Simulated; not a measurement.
# CdSeO3: one candidate of a structure search

Where does this trial cell of CdSeO3 go when cell and atoms are let free?

Program: an electronic-structure code. Level of theory: DFT PBE, scalar-relativistic, plane waves, PAW. These are calculated values, not measurements.

1 further run of the same task is left out (it didn't finish).

## 1. The system as given

Symmetry: R32, No. 155, trigonal system. The conventional cell has a = 5.909 Å, b = 5.909 Å, c = 7.223 Å, α = 90.00°, β = 90.00°, γ = 120.00°. Cd (site symmetry 32) has 12 O at 2.89 to 3.02 Å in its first shell of neighbours. Around Se (site symmetry 32) lie 6 O at 2.09 Å. O (site symmetry 2) has 2 Se at 2.09 Å and 8 O at 2.89 to 3.02 Å and 4 Cd at 2.89 to 3.02 Å in its first shell of neighbours.

Structure file:

```xyz
5
Lattice="2.9545 1.7058 2.4077 -2.9545 1.7058 2.4077 0.0000 -3.4116 2.4077" Properties=species:S:1:pos:R:3 pbc="T T T"
Cd    0.0000    0.0000    3.6115
Se    0.0000    0.0000    0.0000
O    -1.4452    2.5031    3.6115
O     2.8903    0.0000    3.6115
O    -1.4452   -2.5031    3.6115
```

The cell is invented: species swapped into a database cell of BaBiO3 (R32, No. 155), with Cd on the Ba sites and Se on the Bi sites. Its size is a rough estimate.

## 2. Probe: one point on a coarse mesh

The input, input.yaml:

```yaml
crystal:
  lattice:
    - [2.95450852, 1.70578629, 2.40769848]
    - [-2.95450852, 1.70578629, 2.40769848]
    - [0.0, -3.41157258, 2.40769848]
  atoms:
    - { symbol: Cd, position: [0.5, 0.5, 0.5] }
    - { symbol: Se, position: [0.0, 0.0, 0.0] }
    - { symbol: O, position: [0.5, 0.98914099, 0.01085901] }
    - { symbol: O, position: [0.98914099, 0.01085901, 0.5] }
    - { symbol: O, position: [0.01085901, 0.5, 0.98914099] }
basis:
  ecutwfc: 420
kpoints:
  mp_grid: { grid: [6, 6, 6] }
hamiltonian:
  xc: pbe
scf:
  occupations: { method: gaussian, width: 0.1 }
  lower_state_search: "off"
output:
  forces: true
  stress: true
  eigenvalues: true
```

On the command line:

```
dft run input.yaml --threads 1 --pin off --max-ram 2560MiB --backend cpu --events-out ev --progress --plain --runs-dir out
```

Standard output (excerpt; [...] marks lines left out):

```text
Warning: RAYON_NUM_THREADS=1 ignored (pool sized by the plan → 1); use --threads N
[...]
Pseudopotentials: kind: paw
Pseudopotential: Cd, paw, valence charge 20, recommended cutoff 420 eV (normal), Cd.paw
Pseudopotential: Se, paw, valence charge 16, recommended cutoff 420 eV (normal), Se.paw
Pseudopotential: O, paw, valence charge 6, recommended cutoff 420 eV (normal), O.paw
Functional definition: PBE
[...]
Crystal: 5 atoms, lattice volume = 72.805 Å³
Basis set: ecut = 420 eV, 1365 PW (Γ), exchange–correlation on 60×60×60 points (8 copies of the dense FFT grid, shifted against one another)
Bands: 33, of which v1, the nominal top of the filled ones, is band 27 counted from 1 (26 counted from 0)
Symmetry: 6 space group operations
[...]
SCF converged after 7 iterations
Free energy (F): -15419.847531 eV
[...]
E sigma→0 (E₀):  -15419.845392 eV
Entropy (-TS):   -0.004278 eV (-0.856 meV/atom)
Fermi energy:    8.614222 eV
[...]
--- Forces (eV/Å), atoms counted from 1 ---
  atom   1  Cd     0.00000000     0.00000000     0.00000000
  atom   2  Se     0.00000000     0.00000000     0.00000000
  atom   3  O      0.03903068    -0.06760313    -0.00000000
  atom   4  O     -0.07806137     0.00000000    -0.00000000
  atom   5  O      0.03903068     0.06760313    -0.00000000
[...]
--- Stress (GPa, compression-positive) ---
      -15.360494      -0.000000      -0.000000
       -0.000000     -15.360494       0.000000
       -0.000000       0.000000     -14.837653
  P = ⅓ Tr σ = -15.1862 GPa (-151.862 kbar)
--- Band table (eV; the first three rows and the last of 32) ---
[...]
```

Run time: 9.5 s. Hardware: 1 thread of AMD EPYC (Zen 3), shared host; peak memory 0.37 GiB.

Read-out: pressure -15.2 GPa, largest force 0.08 eV/Å, gap on this mesh none (metal). A cheap, loose relaxation comes first.

## 3. Spin check on a coarse mesh

Edit input.yaml of step 2 so:

```diff
@@ -8,5 +8,5 @@
     - { symbol: Se, position: [0.0, 0.0, 0.0] }
-    - { symbol: O, position: [0.5, 0.98914099, 0.01085901] }
-    - { symbol: O, position: [0.98914099, 0.01085901, 0.5] }
-    - { symbol: O, position: [0.01085901, 0.5, 0.98914099] }
+    - { symbol: O, position: [0.5, 0.98914099, 0.01085901], spin: 1.0 }
+    - { symbol: O, position: [0.98914099, 0.01085901, 0.5], spin: 1.0 }
+    - { symbol: O, position: [0.01085901, 0.5, 0.98914099], spin: 1.0 }
 basis:
@@ -24 +24,4 @@
   eigenvalues: true
+  populations: true
+magnetization:
+  spin_polarized: true
```

On the command line:

```
dft run input.yaml --threads 1 --pin off --max-ram 2560MiB --backend cpu --events-out ev --progress --plain --runs-dir out
```

Standard output (excerpt; [...] marks lines left out):

```text
[...]
SCF converged after 16 iterations
Magnetization: -0.0000 μB (27.0000 up, 27.0000 down)
Absolute magnetization: 0.0000 μB (∫|ρ↑−ρ↓|, with the PAW one-centre terms)
Spin contamination: 0.0000 ħ² per cell (⟨S²⟩ above its minimum at these occupations)
[...]
        0.000000     -15.360613      -0.000000
       -0.000000       0.000000     -14.837763
  P = ⅓ Tr σ = -15.1863 GPa (-151.863 kbar)
--- Band table (eV; the first three rows and the last of 64) ---
[...]
--- Löwdin populations: 5 sites ---
  site symbol       q [e]    m [muB]
     0     Cd     18.6447    -0.0000
     1     Se     14.5330    -0.0000
     2      O      6.8315    -0.0000
     3      O      6.8315    -0.0000
     4      O      6.8315    -0.0000
  spilling = 0.006067 (of n_electrons = 54.000000)
```

Run time: 48 s. Hardware: 1 thread of AMD EPYC (Zen 3), shared host; peak memory 0.43 GiB.

By site:

```
atom  Löwdin electrons
 Cd1             18.64
 Se2             14.53
  O3              6.83
  O4              6.83
  O5              6.83
```

The Löwdin counts miss 0.33 of the 54 electrons, which the atomic orbitals do not span, so they are no charges.

The same cell is solved with trial moments on O. The largest site moment that stays is 0.00 μB and the cell's total 0.00 μB. The workflow keeps spin only above 0.25 μB on a site, so the next run goes without spin.

(Continued in part 2 of 3.)
